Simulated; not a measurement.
# Na on a InSb(111) slab cut from the F-43m phase: a line through a two-coordinate scan, part 2 of 2

One line of a two-coordinate grid on Na on a InSb(111) slab cut from the F-43m phase (4 atoms of substrate and one adsorbate in a 1 × 1 cell): height of Na5 above the plane of In4 is varied, at position of Na5 along the long diagonal of the hexagonal surface cell, from above In4 = 1.81 Å.

DFT PBE, scalar-relativistic, plane waves, PAW. The steps go on from the part before.

## 7. The run at (1.81 Å, 3.63 Å)

Input file input.yaml:

```yaml
crystal:
  lattice:
    - [4.6913338428, 0.0, 0.0]
    - [-2.3456669214, 4.0628142855, 0.0]
    - [0.0, 0.0, 21.7666727556]
  atoms:
    - { symbol: Sb, position: [0.0, 0.0, 0.1837671768] }
    - { symbol: In, position: [0.3333333333, 0.6666666667, 0.2277617055] }
    - { symbol: Sb, position: [0.3333333333, 0.6666666667, 0.3686507098] }
    - { symbol: In, position: [0.6666666667, 0.3333333333, 0.4027566755] }
    - { symbol: Na, position: [0.8888888889, 0.1111111111, 0.5695253884], spin: 1.0 }
basis:
  ecutwfc: 420
kpoints:
  mp_grid: { grid: [6, 6, 1] }
hamiltonian:
  xc: pbe
  pseudopotentials: { kind: paw, paw: { folder: soft_1 } }
scf:
  occupations: { method: gaussian, width: 0.1 }
output:
  forces: true
  eigenvalues: true
  populations: true
magnetization:
  spin_polarized: true
efield:
  axis: 3
  dipole_correction: true
  ramp_width: 0.04
```

On the command line:

```bash
$ dft run input.yaml --threads 2 --pin off --max-ram 6144MiB --backend cpu --events-out ev --progress --plain --runs-dir out
```

Log, cut to the lines that bear on the results:

```text
Warning: RAYON_NUM_THREADS=2 ignored (pool sized by the plan → 2); use --threads N
[...]
Pseudopotentials: kind: paw
Pseudopotential: Sb, paw, valence charge 15, recommended cutoff 420 eV (normal), <dir>
Pseudopotential: In, paw, valence charge 13, recommended cutoff 420 eV (normal), <dir>
Pseudopotential: Na, paw, valence charge 9, recommended cutoff 420 eV (normal), <dir>
Functional definition: PBE
[...]
Crystal: 5 atoms, lattice volume = 414.873 Å³
Basis set: ecut = 420 eV, 8083 PW (Γ), exchange–correlation on 64×64×300 points (8 copies of the dense FFT grid, shifted against one another)
Bands: 40, of which v1, the nominal top of the filled ones, is band 33 counted from 1 (32 counted from 0)
Symmetry: 2 space group operations
k-points: 13 of 36 (time reversal used)
[...]
Starting moments: Σ|m| = 1 μB on 1 of 5 sites
[...]
SCF iter   1: F=—  HF=-25651.057356 eV  |F-HF|=—  |Δ(HF+E_count)|=         —  Δρ=2.42e-2 (↑2.42e-2 ↓2.23e-2)  dr2=1.13e1  dr2_m=1.88e0  M=0.138 μB ∫|m|=0.174 μB  β_m=0.30  ethr=3.10e-3  p=-0.000 e·Å  D=-1.73e-8 V/Å  ΔV_dip=0.00 eV  dr2_dipole=8.20e0  V_vac-E_F(+/−)=4.50/4.50 eV  ⟨swp⟩=8.2 [...]
WARN: efield: at this solve's end the planar-averaged density reaches 1.73e-5 e/Å³ inside the ramp window [0.8107, 0.9426] (bound 1e-5 e/Å³); the window's nearer edge stands 5.25 Å from this solve's nearest atom along the axis. Its work functions, free energy, forces, stress, dipole, [...]
WARN: the starting moments were not kept: the SCF closed with an absolute magnetisation of 3.2e-5 μB, where they sum to 1 μB in size (1 site). That is at most 0.1 of that sum. Measured as dr2_m measures the in/out step, that magnetisation stands 2.7e-11 eV from none, at or under the [...]
Free energy (F): -25650.358524 eV
[...]
E sigma→0 (E₀):  -25650.349232 eV
Entropy (-TS):   -0.018583 eV (-3.717 meV/atom)
Fermi energy:    0.342131 eV
Dipole field:    D = 0.093133 V/Å  (p = 0.213529 e·Å, saw-weighted, corrected)
Work function:   Φ+ = 3.0480 eV   Φ− = 5.0755 eV
Levels:          The Fermi level and band energies are counted from a zero that moves with the ramp; work functions are not
Vacuum region:   at the solve's end the planar-averaged density reaches 1.73e-5 e/Å³ inside the ramp window [0.8107, 0.9426] (bound 1e-5 e/Å³)
[...]
--- Forces (eV/Å), atoms counted from 1 ---
  atom   1  Sb    -0.00431380     0.00249057     0.11885401
  atom   2  In     0.00089676    -0.00051775    -0.02556138
  atom   3  Sb     0.00982921    -0.00567490    -0.28020800
  atom   4  In    -0.00171974     0.00099289     0.34503799
  atom   5  Na    -0.00469244     0.00270918    -0.15817456
[...]
--- Band table (eV; the first three rows and the last of 26) ---
[...]
--- Löwdin populations: 5 sites ---
  site symbol       q [e]    m [muB]
     0     Sb     14.9685    -0.0000
     1     In     13.0582     0.0000
     2     Sb     14.9116    -0.0000
     3     In     13.0957     0.0000
     4     Na      8.8427    -0.0000
  spilling = 0.001895 (of n_electrons = 65.000000)
```

Run time: 20 s. Hardware: 2 threads of Intel Xeon 6975P-C (Granite Rapids), shared host; peak memory 0.81 GiB.

From the log: work function 3.05 eV (top face), 5.08 eV (bottom face); dipole along +c 0.214 e·Å per cell.

## 8. Grid point (1.81 Å, 4.13 Å)

input.yaml, as its differences from that of step 7:

```diff
@@ -10,3 +10,3 @@
     - { symbol: In, position: [0.6666666667, 0.3333333333, 0.4027566755] }
-    - { symbol: Na, position: [0.8888888889, 0.1111111111, 0.5695253884], spin: 1.0 }
+    - { symbol: Na, position: [0.8888888889, 0.1111111111, 0.5924962855], spin: 1.0 }
 basis:
```

On the command line:

```bash
$ dft run input.yaml --threads 2 --pin off --max-ram 6144MiB --backend cpu --events-out ev --progress --plain --runs-dir out
```

Log, cut to the lines that bear on the results:

```text
Warning: RAYON_NUM_THREADS=2 ignored (pool sized by the plan → 2); use --threads N
[...]
[... 5 set-up lines as earlier in the session ...]
[...]
Crystal: 5 atoms, lattice volume = 414.873 Å³
Basis set: ecut = 420 eV, 8083 PW (Γ), exchange–correlation on 64×64×300 points (8 copies of the dense FFT grid, shifted against one another)
Bands: 40, of which v1, the nominal top of the filled ones, is band 33 counted from 1 (32 counted from 0)
[... 1 set-up line as earlier in the session ...]
k-points: 13 of 36 (time reversal used)
[...]
Starting moments: Σ|m| = 1 μB on 1 of 5 sites
[...]
SCF iter   1: F=—  HF=-25651.027827 eV  |F-HF|=—  |Δ(HF+E_count)|=         —  Δρ=2.42e-2 (↑2.42e-2 ↓2.24e-2)  dr2=1.26e1  dr2_m=1.88e0  M=0.110 μB ∫|m|=0.146 μB  β_m=0.30  ethr=3.10e-3  p=0.000 e·Å  D=5.27e-7 V/Å  ΔV_dip=-0.00 eV  dr2_dipole=9.98e0  V_vac-E_F(+/−)=4.40/4.40 eV  ⟨swp⟩=7.5  [...]
WARN: efield: at this solve's end the planar-averaged density reaches 2.11e-5 e/Å³ inside the ramp window [0.8222, 0.9541] (bound 1e-5 e/Å³); the window's nearer edge stands 5.00 Å from this solve's nearest atom along the axis. Its work functions, free energy, forces, stress, dipole, [...]
WARN: the starting moments were not kept: the SCF closed with an absolute magnetisation of 7.1e-6 μB, where they sum to 1 μB in size (1 site). That is at most 0.1 of that sum. Measured as dr2_m measures the in/out step, that magnetisation stands 1.1e-12 eV from none, at or under the [...]
Free energy (F): -25650.290775 eV
[...]
E sigma→0 (E₀):  -25650.286738 eV
Entropy (-TS):   -0.008073 eV (-1.615 meV/atom)
Fermi energy:    0.378992 eV
Dipole field:    D = 0.092670 V/Å  (p = 0.212468 e·Å, saw-weighted, corrected)
Work function:   Φ+ = 3.0486 eV   Φ− = 5.0660 eV
Levels:          The Fermi level and band energies are counted from a zero that moves with the ramp; work functions are not
Vacuum region:   at the solve's end the planar-averaged density reaches 2.11e-5 e/Å³ inside the ramp window [0.8222, 0.9541] (bound 1e-5 e/Å³)
[...]
--- Forces (eV/Å), atoms counted from 1 ---
  atom   1  Sb    -0.00138389     0.00079899     0.13584631
  atom   2  In     0.00016463    -0.00009505    -0.07200016
  atom   3  Sb     0.00562135    -0.00324549    -0.15344870
  atom   4  In    -0.00162827     0.00094008     0.20428319
  atom   5  Na    -0.00277082     0.00159974    -0.11474698
[...]
--- Band table (eV; the first three rows and the last of 26) ---
[...]
--- Löwdin populations: 5 sites ---
  site symbol       q [e]    m [muB]
     0     Sb     14.9713    -0.0000
     1     In     13.0619     0.0000
     2     Sb     14.9127    -0.0000
     3     In     13.0312    -0.0000
     4     Na      8.8992    -0.0000
  spilling = 0.001901 (of n_electrons = 65.000000)
```

Wall time 14 s (2 threads of Intel Xeon 6975P-C (Granite Rapids), shared host); peak memory 0.82 GiB.

Read from this run: work function 3.05 eV (top face), 5.07 eV (bottom face); dipole along +c 0.212 e·Å per cell.

## 9. The run at (1.81 Å, 4.83 Å)

input.yaml, as its differences from that of step 8:

```diff
@@ -10,3 +10,3 @@
     - { symbol: In, position: [0.6666666667, 0.3333333333, 0.4027566755] }
-    - { symbol: Na, position: [0.8888888889, 0.1111111111, 0.5924962855], spin: 1.0 }
+    - { symbol: Na, position: [0.8888888889, 0.1111111111, 0.6246555414], spin: 1.0 }
 basis:
```

On the command line:

```bash
$ dft run input.yaml --threads 2 --pin off --max-ram 6144MiB --backend cpu --events-out ev --progress --plain --runs-dir out
```

Log, cut to the lines that bear on the results:

```text
[...]
WARN: the starting moments were not kept: the SCF closed with an absolute magnetisation of 6.8e-6 μB, where they sum to 1 μB in size (1 site). That is at most 0.1 of that sum. Measured as dr2_m measures the in/out step, that magnetisation stands 1.3e-12 eV from none, at or under the [...]
this state was not tested for a lower state beside it, because the mixer in use, unlike msr1, does not test its closes by its own steps (another_mixer; see scf.mixing.algorithm and scf.lower_state_search)
SCF converged after 19 iterations
Magnetization: 0.0000 μB (32.5000 up, 32.5000 down)
Absolute magnetization: 0.0000 μB (∫|ρ↑−ρ↓|, with the PAW one-centre terms)
Spin contamination: 0.0000 ħ² per cell (⟨S²⟩ above its minimum at these occupations)
[...]
E sigma→0 (E₀):  -25650.224011 eV
Entropy (-TS):   -0.007382 eV (-1.476 meV/atom)
Fermi energy:    0.422980 eV
Dipole field:    D = 0.091055 V/Å  (p = 0.208764 e·Å, saw-weighted, corrected)
Work function:   Φ+ = 3.0610 eV   Φ− = 5.0436 eV
Levels:          The Fermi level and band energies are counted from a zero that moves with the ramp; work functions are not
Vacuum region:   at the solve's end the planar-averaged density reaches 4.55e-5 e/Å³ inside the ramp window [0.8383, 0.9702] (bound 1e-5 e/Å³)
[...]
--- Forces (eV/Å), atoms counted from 1 ---
  atom   1  Sb    -0.00046983     0.00027126     0.16139796
  atom   2  In     0.00007180    -0.00004145    -0.12496361
  atom   3  Sb     0.00182515    -0.00105375    -0.06754576
  atom   4  In    -0.00065312     0.00037708     0.09846265
  atom   5  Na    -0.00077401     0.00044688    -0.06747068
[...]
--- Band table (eV; the first three rows and the last of 26) ---
[...]
--- Löwdin populations: 5 sites ---
  site symbol       q [e]    m [muB]
     0     Sb     14.9735    -0.0000
     1     In     13.0652     0.0000
     2     Sb     14.9129    -0.0000
     3     In     12.9819     0.0000
     4     Na      8.9407     0.0000
  spilling = 0.001935 (of n_electrons = 65.000000)
```

Wall time 17 s (2 threads of Intel Xeon 6975P-C (Granite Rapids), shared host); peak memory 0.82 GiB.

This gives work function 3.06 eV (top face), 5.04 eV (bottom face); dipole along +c 0.209 e·Å per cell.

## 10. What came out

This closing draws on all 2 parts.

```
height of Na5 above the plane of In4 (Å)  step  energy (eV)  slope (eV per Å)  magnetic moment (μB per cell)  work function of the top face (eV)  dipole moment (e·Å)
                                    2.13     3        0.036             −0.40                           0.88                                2.67                0.247
                                    2.68     4        0.000              0.14                           0.85                                2.81                0.236
                                    3.23     5        0.109              0.22                           0.45                                2.97                0.222
                                    3.63     7        0.182              0.16                           0.00                                3.05                0.213
                                    4.13     8        0.249              0.11                           0.00                                3.05                0.212
                                    4.83     9        0.312              0.07                           0.00                                3.06                0.209
```

Energies count from the lowest point of the line. Slopes come from the forces (and the stress, where the cell changes), not from differences of energies.

| run | outcome |
| --- | --- |
| step 6, run with ecutwfc left out (against step 5) | 0.0 meV/atom |

Of the points computed the energy is lowest at 2.68 Å. The highest point computed, at 4.83 Å, lies 0.312 eV above the lowest. This is one cut through a surface in two coordinates; the map's lowest point lies off it. Between some neighbouring points the energy changes steeply, from close contacts of the rigid frames or a change of state; the map doesn't tell which. The host is rigid and the atom is kept to this plane, so wells and barriers of the map are not those of diffusion. Spin-orbit coupling is left out for Sb.
